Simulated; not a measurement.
# AlSn: one candidate of a structure search, part 2 of 3

Aim: relax a trial structure of AlSn and see where it ends, then test the end with a random kick.

DFT PBE, scalar-relativistic, plane waves, PAW.

## 5. Random kick, then relaxation

Atoms are moved at random (σ = 0.1 Å a coordinate) and the cell is strained at random (σ = 1.5 % a component).

input.yaml

```yaml
crystal:
  lattice:
    - [-4.3775083488, 0.0098731503, 0.0045938694]
    - [0.0070510026, 0.0763113253, -6.5458455722]
    - [0.0171007877, -7.3567575097, 0.0861147206]
  atoms:
    - { symbol: Al, position: [0.5160340436, 0.001228091, 0.5196357947] }
    - { symbol: Al, position: [0.4730569869, 0.4941312013, 0.4928345667] }
    - { symbol: Al, position: [0.0284018852, 0.0136377116, -0.0066279704] }
    - { symbol: Al, position: [-0.0128282246, 0.4713209938, 0.0082832529] }
    - { symbol: Sn, position: [0.0310481413, 0.7575099718, 0.6546512704] }
    - { symbol: Sn, position: [-0.002087255, 0.2453732462, 0.6711378288] }
    - { symbol: Sn, position: [0.4729004776, 0.7640677107, 0.1605757846] }
    - { symbol: Sn, position: [0.493473945, 0.2527310736, 0.166176139] }
basis:
  ecutwfc: 420
kpoints:
  mp_grid: { grid: [6, 4, 4] }
hamiltonian:
  xc: pbe
scf:
  occupations: { method: gaussian, width: 0.2 }
  lower_state_search: "off"
output:
  forces: true
  stress: true
  eigenvalues: true
relax:
  adjacent_minimum: "off"
  f_tol: 0.025
  max_steps: 60
  cell: { stress_tol: 0.25 }
```

Launch:

```console
dft run input.yaml --threads 1 --pin off --max-ram 2560MiB --backend cpu --events-out ev --progress --plain --runs-dir out
```

What it wrote:

```text
Warning: RAYON_NUM_THREADS=1 ignored (pool sized by the plan → 1); use --threads N
Engine: dft, x86_64-unknown-linux-gnu
Pseudopotentials: kind: paw
Pseudopotential: Al, paw, valence charge 3, recommended cutoff 420 eV (normal), Al.paw
Pseudopotential: Sn, paw, valence charge 14, recommended cutoff 420 eV (normal), Sn.paw
Functional definition: PBE
  parameter kappa = 0.804
  parameter beta = 0.06672455060314922
  exchange = pbe_x(kappa = kappa, mu = beta*pi^2/3)
  correlation = pbe_c(beta = beta)
Crystal: 8 atoms, lattice volume = 210.774 Å³
Basis set: ecut = 420 eV, 4117 PW (Γ), exchange–correlation on 60×90×100 points (8 copies of the dense FFT grid, shifted against one another)
Bands: 42, of which v1, the nominal top of the filled ones, is band 34 counted from 1 (33 counted from 0)
Symmetry: 1 space group operations
Space group: P1 (ITA 1), of the structure as read, at distance tolerance 6.0e-5 Å
k-points: 52 of 96 (time reversal used)
Non-local potential: Al, projectors of the file, l = 0: 2, l = 1: 2, l = 2: 1
Non-local potential: Sn, projectors of the file, l = 0: 2, l = 1: 2, l = 2: 2, l = 3: 2
PAW form: soft (Blöchl's): semilocal exchange-correlation on the pseudo side does not see the compensation charge
PAW one-centre angular grid: Al, 110 points (default); XC on 64 Gauss nodes
PAW one-centre angular grid: Sn, 590 points (default); XC on 64 Gauss nodes
Initial density: superposition of atomic densities (neutral atoms: chi_scale 0, normalization atom), corrected by the library's trained network
Initial wavefunctions: pseudopotential atomic-orbital guess
Functional: x = pbe(κ = 0.804, μ = 0.2195149727645171), c = pbe(β = 0.06672455060314922)
SCF iter   1: F=—  HF=-26244.930026 eV  |F-HF|=—  |Δ(HF+E_count)|=         —  Δρ=1.83e-3  dr2=7.99e-3  ethr=1.77e-3  ⟨swp⟩=6.6  Hψ=8947  notcnv=0
preconditioner: auto → Kerker (q_TF=auto, 2.259 Å⁻¹)  [metal: Δε(μ)=0.026 eV  Ē_g=6.192 eV  σ=0.200 eV  W_gap=0.07  n_scr=42 (ndim 8)  ℏωp=13.5 eV  f_vac=0.000  D(μ)=4.67/eV (n_scr^D=34)]
SCF iter   2: F=—  HF=-26244.927409 eV  |F-HF|=—  |Δ(HF+E_count)|=   2.62e-3  Δρ=1.04e-3  dr2=3.28e-3  ethr=1.18e-5  ⟨swp⟩=2.0  Hψ=4349  notcnv=0
SCF iter   3: F=—  HF=-26244.927339 eV  |F-HF|=—  |Δ(HF+E_count)|=   7.02e-5  Δρ=5.06e-4  dr2=8.76e-4  ethr=4.83e-6  ⟨swp⟩=2.3  Hψ=3891  notcnv=0
SCF iter   4: F=—  HF=-26244.927311 eV  |F-HF|=—  |Δ(HF+E_count)|=   2.72e-5  Δρ=2.28e-4  dr2=1.33e-4  ethr=1.29e-6  ⟨swp⟩=2.0  Hψ=2817  notcnv=0
SCF iter   5: F=—  HF=-26244.927276 eV  |F-HF|=—  |Δ(HF+E_count)|=   3.49e-5  Δρ=5.42e-5  dr2=1.28e-5  ethr=1.96e-7  ⟨swp⟩=2.0  Hψ=3847  notcnv=0
SCF iter   6: F=—  HF=-26244.927246 eV  |F-HF|=—  |Δ(HF+E_count)|=   3.08e-5  Δρ=2.35e-5  dr2=9.77e-7  ethr=1.88e-8  ⟨swp⟩=2.0  Hψ=3799  notcnv=0
SCF iter   7: F=—  HF=-26244.927245 eV  |F-HF|=—  |Δ(HF+E_count)|=   1.84e-7  Δρ=1.04e-5  dr2=1.97e-7  ethr=1.44e-9  ⟨swp⟩=2.0  Hψ=3762  notcnv=0
SCF iter   8: F=-26244.927245 eV  HF=-26244.927245 eV  |F-HF|=1.88e-9  |Δ(HF+E_count)|=   1.92e-8  Δρ=1.44e-6  dr2=7.30e-9  ethr=1.47e-10  ⟨swp⟩=10.9  Hψ=9114  notcnv=0
SCF 1 converged in 8 iterations: F = -26244.927245 eV  dr2 = 7.30e-9
relax step   1: F+E_penalty+E_count = -26244.92724543 eV  Δ(F+E_penalty+E_count) = +0.000e0 eV  max|allowed force component| = 5.664e-1 eV/Å  Δτ_max = 0.0000 Å  P = -0.702 GPa  Ω = 210.774 Å³  (8 SCF iters, dr2 threshold 1.00e-7 eV, accepted)
Crystal: 8 atoms, lattice volume = 200.581 Å³
Basis set: ecut = 420 eV, 3899 PW (Γ), exchange–correlation on 60×90×100 points (8 copies of the dense FFT grid, shifted against one another)
Initial density: handed on by an earlier stage of this run
Initial wavefunctions: those handed on with the density
iter 1 solved again at ethr=1.37e-4 eV; its pass at ethr=3.10e-3 eV (dr2=9.33e-2 eV) is discarded
SCF iter   1: F=—  HF=-26245.256242 eV  |F-HF|=—  |Δ(HF+E_count)|=         —  Δρ=6.30e-3  dr2=9.50e-2  ethr=1.37e-4  ⟨swp⟩=1.2  Hψ=12379  notcnv=0
preconditioner: auto → Kerker (q_TF=auto, 2.278 Å⁻¹)  [metal: Δε(μ)=0.014 eV  Ē_g=16.313 eV  σ=0.200 eV  W_gap=0.04  n_scr=38 (ndim 8)  ℏωp=21.6 eV  f_vac=0.000  D(μ)=3.93/eV (n_scr^D=20)]
SCF iter   2: F=—  HF=-26245.244109 eV  |F-HF|=—  |Δ(HF+E_count)|=   1.21e-2  Δρ=3.72e-3  dr2=3.75e-2  ethr=1.37e-4  ⟨swp⟩=1.0  Hψ=2184  notcnv=0
SCF iter   3: F=—  HF=-26245.238005 eV  |F-HF|=—  |Δ(HF+E_count)|=   6.10e-3  Δρ=3.89e-4  dr2=4.98e-4  ethr=5.52e-5  ⟨swp⟩=2.0  Hψ=2675  notcnv=0
SCF iter   4: F=—  HF=-26245.238051 eV  |F-HF|=—  |Δ(HF+E_count)|=   4.61e-5  Δρ=1.61e-4  dr2=5.36e-5  ethr=7.33e-7  ⟨swp⟩=2.7  Hψ=3845  notcnv=0
SCF iter   5: F=—  HF=-26245.238056 eV  |F-HF|=—  |Δ(HF+E_count)|=   5.08e-6  Δρ=3.74e-5  dr2=6.23e-6  ethr=7.88e-8  ⟨swp⟩=2.8  Hψ=4044  notcnv=0
SCF iter   6: F=-26245.238057 eV  HF=-26245.238057 eV  |F-HF|=3.18e-9  |Δ(HF+E_count)|=   3.88e-7  Δρ=1.12e-5  dr2=6.22e-7  ethr=1.18e-9  ⟨swp⟩=9.4  Hψ=10162  notcnv=0
SCF 2 converged in 6 iterations: F = -26245.238057 eV  dr2 = 6.22e-7
relax step   2: F+E_penalty+E_count = -26245.23805684 eV  Δ(F+E_penalty+E_count) = -3.108e-1 eV  max|allowed force component| = 2.510e-1 eV/Å  Δτ_max = 0.1940 Å  P = +0.532 GPa  Ω = 200.581 Å³  energy of the carried Pulay correction = +2.123e-3 eV  (6 SCF iters, dr2 threshold 8.00e-7 eV, accepted)
Crystal: 8 atoms, lattice volume = 202.891 Å³
Basis set: ecut = 420 eV, 3935 PW (Γ), exchange–correlation on 60×90×100 points (8 copies of the dense FFT grid, shifted against one another)
iter 1 solved again at ethr=6.28e-5 eV; its pass at ethr=3.10e-3 eV (dr2=4.27e-2 eV) is discarded
SCF iter   1: F=—  HF=-26245.284071 eV  |F-HF|=—  |Δ(HF+E_count)|=         —  Δρ=2.83e-3  dr2=4.27e-2  ethr=6.28e-5  ⟨swp⟩=1.1  Hψ=11985  notcnv=0
preconditioner: auto → Kerker (q_TF=auto, 2.274 Å⁻¹)  [metal: Δε(μ)=0.060 eV  Ē_g=16.310 eV  σ=0.200 eV  W_gap=0.17  n_scr=38 (ndim 8)  ℏωp=21.5 eV  f_vac=0.000  D(μ)=3.81/eV (n_scr^D=20)]
SCF iter   2: F=—  HF=-26245.279438 eV  |F-HF|=—  |Δ(HF+E_count)|=   4.63e-3  Δρ=1.68e-3  dr2=1.70e-2  ethr=6.28e-5  ⟨swp⟩=1.0  Hψ=2184  notcnv=0
SCF iter   3: F=—  HF=-26245.276636 eV  |F-HF|=—  |Δ(HF+E_count)|=   2.80e-3  Δρ=1.80e-4  dr2=7.05e-5  ethr=2.50e-5  ⟨swp⟩=2.0  Hψ=2658  notcnv=0
SCF iter   4: F=—  HF=-26245.276718 eV  |F-HF|=—  |Δ(HF+E_count)|=   8.18e-5  Δρ=7.89e-5  dr2=1.65e-5  ethr=1.04e-7  ⟨swp⟩=3.0  Hψ=4194  notcnv=0
SCF iter   5: F=—  HF=-26245.276719 eV  |F-HF|=—  |Δ(HF+E_count)|=   1.12e-6  Δρ=1.92e-5  dr2=2.04e-6  ethr=2.42e-8  ⟨swp⟩=2.0  Hψ=3841  notcnv=0
SCF iter   6: F=-26245.276719 eV  HF=-26245.276719 eV  |F-HF|=4.13e-8  |Δ(HF+E_count)|=   9.57e-8  Δρ=7.16e-6  dr2=2.09e-7  ethr=1.18e-9  ⟨swp⟩=8.9  Hψ=9706  notcnv=0
SCF 3 converged in 6 iterations: F = -26245.276719 eV  dr2 = 2.09e-7
relax step   3: F+E_penalty+E_count = -26245.27671912 eV  Δ(F+E_penalty+E_count) = -3.866e-2 eV  max|allowed force component| = 2.000e-2 eV/Å  Δτ_max = 0.0703 Å  P = -0.015 GPa  Ω = 202.891 Å³  energy of the carried Pulay correction = +1.633e-3 eV  (6 SCF iters, dr2 threshold 8.00e-7 eV, accepted)
[... 12 lines left out ...]
relax step   4: F+E_penalty+E_count = -26245.27870067 eV  Δ(F+E_penalty+E_count) = -1.982e-3 eV  max|allowed force component| = 1.637e-2 eV/Å  Δτ_max = 0.0112 Å  P = -0.000 GPa  Ω = 202.835 Å³  energy of the carried Pulay correction = +1.645e-3 eV  (7 SCF iters, accepted)
[... 12 lines left out ...]
relax step   5: F+E_penalty+E_count = -26245.28099440 eV  Δ(F+E_penalty+E_count) = -2.294e-3 eV  max|allowed force component| = 4.405e-2 eV/Å  Δτ_max = 0.0323 Å  P = +0.012 GPa  Ω = 202.986 Å³  energy of the carried Pulay correction = +1.613e-3 eV  (8 SCF iters, accepted)
[... 10 lines left out ...]
relax step   6: F+E_penalty+E_count = -26245.28281418 eV  Δ(F+E_penalty+E_count) = -1.820e-3 eV  max|allowed force component| = 3.172e-2 eV/Å  Δτ_max = 0.0250 Å  P = +0.048 GPa  Ω = 202.764 Å³  energy of the carried Pulay correction = +1.660e-3 eV  (5 SCF iters, dr2 threshold 1.21e-7 eV, accepted)
[... 12 lines left out ...]
relax step   7: F+E_penalty+E_count = -26245.24953689 eV  Δ(F+E_penalty+E_count) = +3.328e-2 eV  max|allowed force component| = 2.931e-1 eV/Å  Δτ_max = 0.1952 Å  P = +0.170 GPa  Ω = 202.339 Å³  energy of the carried Pulay correction = +1.749e-3 eV  (7 SCF iters, dr2 threshold 6.29e-8 eV, rejected (line search))
[... 13 lines left out ...]
relax step   8: F+E_penalty+E_count = -26245.28500828 eV  Δ(F+E_penalty+E_count) = -2.194e-3 eV  max|allowed force component| = 5.609e-3 eV/Å  Δτ_max = 0.0475 Å  P = -0.013 GPa  Ω = 202.869 Å³  energy of the carried Pulay correction = +1.637e-3 eV  (9 SCF iters, accepted)
[... 12 lines left out ...]
relax step   9: F+E_penalty+E_count = -26245.28493978 eV  Δ(F+E_penalty+E_count) = +6.851e-5 eV  max|allowed force component| = 1.448e-2 eV/Å  Δτ_max = 0.0288 Å  P = +0.039 GPa  Ω = 202.630 Å³  energy of the carried Pulay correction = +1.688e-3 eV  (7 SCF iters, accepted)
Initial wavefunctions: pseudopotential atomic-orbital guess (no wavefunctions were taken with the density)
iter 1 solved again at ethr=9.64e-7 eV; its pass at ethr=3.10e-3 eV (dr2=6.55e-4 eV) is discarded
SCF iter   1: F=—  HF=-26245.283743 eV  |F-HF|=—  |Δ(HF+E_count)|=         —  Δρ=4.28e-5  dr2=5.33e-7  ethr=9.64e-7  ⟨swp⟩=3.1  Hψ=14122  notcnv=0
eigensolver tolerance schedule: the retry pair's looser diagonalisation over-reported the residual by 1228.25 of it (diagonalisation noise at 0.62 of the residual, at the tolerance the schedule requests for it); recorded, not acted on — ethr = c·dr2/N_el stays at c = 1.0e-1
preconditioner: auto → Kerker (q_TF=auto, 2.274 Å⁻¹)  [metal: Δε(μ)=0.036 eV  Ē_g=16.311 eV  σ=0.200 eV  W_gap=0.10  n_scr=38 (ndim 8)  ℏωp=21.5 eV  f_vac=0.000  D(μ)=3.39/eV (n_scr^D=16)]
SCF iter   2: F=—  HF=-26245.283821 eV  |F-HF|=—  |Δ(HF+E_count)|=   7.79e-5  Δρ=2.25e-5  dr2=1.45e-7  ethr=7.84e-10  ⟨swp⟩=3.0  Hψ=4299  notcnv=0
SCF iter   3: F=—  HF=-26245.283821 eV  |F-HF|=—  |Δ(HF+E_count)|=   8.18e-7  Δρ=3.94e-6  dr2=7.08e-9  ethr=2.14e-10  ⟨swp⟩=2.0  Hψ=3560  notcnv=0
SCF iter   4: F=-26245.283821 eV  HF=-26245.283821 eV  |F-HF|=0.00e0  |Δ(HF+E_count)|=   2.29e-8  Δρ=3.32e-7  dr2=1.28e-10  ethr=2.94e-12  ⟨swp⟩=7.3  Hψ=8669  notcnv=0
SCF 10 converged in 4 iterations: F = -26245.283821 eV  dr2 = 1.28e-10
relax step  10: F+E_penalty+E_count = -26245.28382134 eV  Δ(F+E_penalty+E_count) = +1.118e-3 eV  max|allowed force component| = 1.457e-2 eV/Å  Δτ_max = 0.0000 Å  P = +0.033 GPa  Ω = 202.630 Å³  stress off target by 8.78e-2 GPa  SCF on the basis re-selected at this cell (its energy is not comparable with the rows above)  (4 SCF iters)
basis re-selected at this cell: Δ(F+E_penalty+E_count) = +1.118e-3 eV, ΔP = -0.005 GPa vs the last step (what re-selecting the basis moved, of the pressure what is left beyond the Pulay correction that the steps carried, after the strain that the cell walked since its last selection, with what the two solves' SCF thresholds leave and, on support functions, any second-order correction that the steps lacked; it is no measure of the basis error at this ecutwfc). This SCF's stress stands 8.78e-2 GPa from its target on what of the cell is left free (relax.cell.stress_tol is 2.50e-1 GPa) and its largest allowed force component is 1.46e-2 eV/Å (relax.f_tol is 2.50e-2 eV/Å): within both
SCF converged after 4 iterations
Free energy (F): -26245.283821 eV
Harris-Foulkes:  -26245.283821 eV  (|F-HF|=0.00e0)
Internal energy: -26245.216054 eV  (E = F + TS)
E sigma→0 (E₀):  -26245.249938 eV
Entropy (-TS):   -0.067767 eV (-8.471 meV/atom)
Fermi energy:    7.771440 eV
--- Per-component energies (eV) ---
  E_band       = -437.173149
  E_kinetic    = 829.100201
  E_local      = -4576.626914  (includes V_loc(G=0)·N_el)
  E_nonlocal   = -86.352140
  E_hartree    = 2663.769727
  E_xc         = -1684.271070
  E_vxc        = -493.654594  (∫ρ·V_xc dr)
  E_paw        = -18415.240618  (= ΣΔE_a)
  E_vpaw       = -1437.179222  (= ΣTr[D̂ρ^β])
  E_aug_tail   = -0.000010  (compensation charges beyond the density's cutoff)
  E_ewald      = -4975.595230
  E_smearing   = -0.067767  (= −TS)
  E_closure    = -0.000000  (closes the sum)
  Σ components = -26245.283821   (vs F -26245.283821, Δ=0.00e0)
--- Forces (eV/Å), atoms counted from 1 ---
  atom   1  Al    -0.00157993     0.00669750    -0.00395642
  atom   2  Al    -0.00216425     0.00880420     0.00593722
  atom   3  Al     0.00199461     0.00461125     0.00748026
  atom   4  Al     0.00165864     0.01024597    -0.01018134
  atom   5  Sn     0.00154548    -0.00104119    -0.00104171
  atom   6  Sn     0.00191263    -0.00846380     0.00235395
  atom   7  Sn     0.00054201    -0.01456529     0.00096345
  atom   8  Sn    -0.00390917    -0.00629058    -0.00155572
  max |Σ_I F_I| component: 1.96e-6 eV/Å
--- Stress (GPa, compression-positive) ---
        0.039030       0.001081       0.000201
        0.001081      -0.025274      -0.013064
        0.000201      -0.013064       0.086294
  P = ⅓ Tr σ = 0.0333 GPa (0.333 kbar)
--- Band table (eV; the first three rows and the last of 52) ---
  k-point 0: bands = ["-13.5358", "-13.5268", "-13.4923", "-13.4819", "-13.4784", "-13.4782", "-13.4443", "-13.4420", "-13.4389", "-13.4323", "-13.4306", "-13.4245", "-13.4233", "-13.4221", "-13.4204", "-13.4181", "-13.4127", "-13.4079", "-13.3761", "-13.3625", "-2.5776", "-0.7330", "0.3851", "1.5375", "1.6792", "2.0543", "3.6612", "4.6565", "5.5823", "6.0253", "7.6342", "7.7080", "8.3963", "8.5541", "9.0148", "10.2640", "10.4436", "10.4667", "10.4703", "10.9747", "10.9792", "11.1097"]
  k-point 1: bands = ["-13.5345", "-13.5280", "-13.4903", "-13.4814", "-13.4803", "-13.4789", "-13.4440", "-13.4423", "-13.4365", "-13.4311", "-13.4296", "-13.4249", "-13.4235", "-13.4223", "-13.4201", "-13.4185", "-13.4142", "-13.4101", "-13.3742", "-13.3646", "-2.4148", "-1.2302", "0.5332", "1.6176", "1.8555", "2.3576", "3.1419", "5.2780", "6.0137", "6.1856", "6.5108", "7.2652", "8.4569", "8.9106", "9.1615", "9.5832", "10.0926", "10.1563", "10.3924", "10.6034", "11.1009", "11.2590"]
  k-point 2: bands = ["-13.5314", "-13.5311", "-13.4855", "-13.4852", "-13.4804", "-13.4799", "-13.4436", "-13.4428", "-13.4321", "-13.4314", "-13.4273", "-13.4270", "-13.4230", "-13.4229", "-13.4194", "-13.4191", "-13.4143", "-13.4141", "-13.3696", "-13.3693", "-1.9414", "-1.9386", "0.9692", "0.9715", "2.3702", "2.3713", "4.0063", "4.0071", "6.6383", "6.6417", "6.8600", "6.8624", "8.1838", "8.1884", "9.1121", "9.1149", "9.5891", "9.5911", "10.7579", "10.7584", "11.0473", "11.0484"]
  k-point 51: bands = ["-13.4742", "-13.4739", "-13.4690", "-13.4685", "-13.4635", "-13.4629", "-13.4489", "-13.4489", "-13.4414", "-13.4409", "-13.4399", "-13.4399", "-13.4299", "-13.4296", "-13.4240", "-13.4240", "-13.4164", "-13.4160", "-13.4052", "-13.4050", "0.0675", "0.0699", "0.1609", "0.1640", "2.1235", "2.1283", "2.6929", "2.6959", "6.7412", "6.7453", "6.9985", "6.9998", "7.3639", "7.3683", "7.5772", "7.5775", "9.0334", "9.0336", "9.2112", "9.2140", "9.4546", "9.4577"]
--- Relaxed structure (9 steps of the walk, 8 accepted, 1 SCFs on fresh bases) ---
  F+E_penalty+E_count = -26245.28382134 eV   max|allowed force component| = 1.457e-2 eV/Å   (the final SCF, on the basis selected at the relaxed cell)
  cell:  # Å, volume = 202.6303 Å³
    - [-4.201342121631285, 1.4098799038987495e-5, -2.9298625380619336e-5]
    - [0.00013276067879921735, 0.17063393274584254, -6.646760034644543]
    - [0.00026405682231948435, -7.261147076031834, 0.19456434930394945]
  atoms:
    - { symbol: Al, position: [0.4998161885351287, -0.024291151477956543, 0.49948156285459366] }
    - { symbol: Al, position: [0.4997732931029217, 0.5246832919177519, 0.5019804292179264] }
    - { symbol: Al, position: [0.00016415792805816505, 0.024627891216018778, 0.0018425690128441332] }
    - { symbol: Al, position: [0.00018527407032922777, 0.475137950832028, -0.00024932282271542677] }
    - { symbol: Sn, position: [-0.00010334435400098652, 0.7509674367083062, 0.6848383695936249] }
    - { symbol: Sn, position: [-3.303102635086799e-5, 0.24928810036473625, 0.6471409168380666] }
    - { symbol: Sn, position: [0.5002174067911177, 0.7489209543824016, 0.14685519475101408] }
    - { symbol: Sn, position: [0.4999800549527967, 0.25066552605671355, 0.18477694725464586] }
```

It took 2.7 min on 1 thread of AMD EPYC 9R45 (Zen 5), shared host; peak memory 0.67 GiB.

The steps of the relaxation:

```
step  energy from step 1 (eV/cell)  largest force component (eV/Å)  pressure (GPa)  volume (Å³)
   1                        0.0000                          0.5664           -0.70       210.77
   2                       -0.3108                          0.2510            0.53       200.58
   3                       -0.3495                          0.0200           -0.02       202.89
   4                       -0.3515                          0.0164            0.00       202.84
   5                       -0.3537                          0.0440            0.01       202.99
   6                       -0.3556                          0.0317            0.05       202.76
   7                       -0.3223                          0.2931            0.17       202.34
   8                       -0.3578                          0.0056           -0.01       202.87
   9                       -0.3577                          0.0145            0.04       202.63
  10                       -0.3566                          0.0146            0.03       202.63
```

Step 1 is the start. Step 10 repeats the geometry before it on a plane-wave basis chosen anew for that cell, so its energy need not be comparable with the rows above. Step 7 was tried and not accepted.

|  | before | after | change |
| --- | --- | --- | --- |
| a (Å) | 4.378 | 4.201 | -4.0 % |
| b (Å) | 6.546 | 6.649 | +1.6 % |
| c (Å) | 7.357 | 7.264 | -1.3 % |
| α (°) | 91.34 | 93.01 | +1.8 % |
| β (°) | 90.26 | 90.00 | -0.3 % |
| γ (°) | 90.12 | 90.00 | -0.1 % |
| volume (Å³/atom) | 26.35 | 25.33 | -3.9 % |
| shortest distance (Å) | 2.838 | 2.859 | +0.7 % |
| space group (0.01 Å) | P1 | Cm | changed |

Against the unmoved cell on the same mesh the energy changed by -6.5 meV/atom and the volume by -0.0 %. At a tolerance of 0.1 Å, which suits this loose relaxation, its space group is Cm. The end is relaxed again on a finer mesh, to see whether the gain is real. In a metal a coarse mesh leaves noise of tens of meV/atom between unlike cells.

## 6. The kicked end on a coarse mesh

The end of the kicked run is made exact in the group found at a tolerance of 0.05 Å and reduced to its primitive cell.

input.yaml

```yaml
crystal:
  lattice:
    - [4.7933862236, -2.1006710609, 0.0]
    - [4.7933862236, 2.1006710609, 0.0]
    - [-4.3472727194, 0.0, 5.0308801236]
  atoms:
    - { symbol: Al, position: [0.9996153887, 0.9996153887, 0.5241927203] }
    - { symbol: Al, position: [0.0019107678, 0.0019107678, 0.9772559075] }
    - { symbol: Sn, position: [0.6848069271, 0.6848069271, 0.933991177] }
    - { symbol: Sn, position: [0.6469973245, 0.6469973245, 0.3978935284] }
basis:
  ecutwfc: 420
kpoints:
  mp_grid: { grid: [6, 6, 4] }
hamiltonian:
  xc: pbe
scf:
  occupations: { method: gaussian, width: 0.1 }
  lower_state_search: "off"
output:
  forces: true
  stress: true
  eigenvalues: true
```

Launch:

```console
dft run input.yaml --threads 1 --pin off --max-ram 2560MiB --backend cpu --events-out ev --progress --plain --runs-dir out
```

What it wrote, shortened:

```text
[...]
SCF converged after 7 iterations
Free energy (F): -13122.616631 eV
[...]
E sigma→0 (E₀):  -13122.611801 eV
Entropy (-TS):   -0.009660 eV (-2.415 meV/atom)
Fermi energy:    7.765337 eV
[...]
--- Forces (eV/Å), atoms counted from 1 ---
  atom   1  Al    -0.00857874    -0.00000000    -0.01103673
  atom   2  Al    -0.00973550    -0.00000000    -0.01593755
  atom   3  Sn    -0.00104335     0.00000000    -0.01715967
  atom   4  Sn     0.01935361     0.00000000     0.04413155
[...]
--- Stress (GPa, compression-positive) ---
        0.306401       0.000000       0.512688
        0.000000       0.268079      -0.000000
        0.512688      -0.000000      -0.223960
  P = ⅓ Tr σ = 0.1168 GPa (1.168 kbar)
--- Band table (eV; the first three rows and the last of 47) ---
[... band rows left out ...]
[...]
```

It took 4 s on 1 thread of AMD EPYC 9R45 (Zen 5), shared host; peak memory 0.42 GiB.

Read-out: pressure 0.1 GPa, largest force 0.05 eV/Å, gap on this mesh none (metal). The relaxation goes to the converged mesh at once.

[end of part 2 of 3]
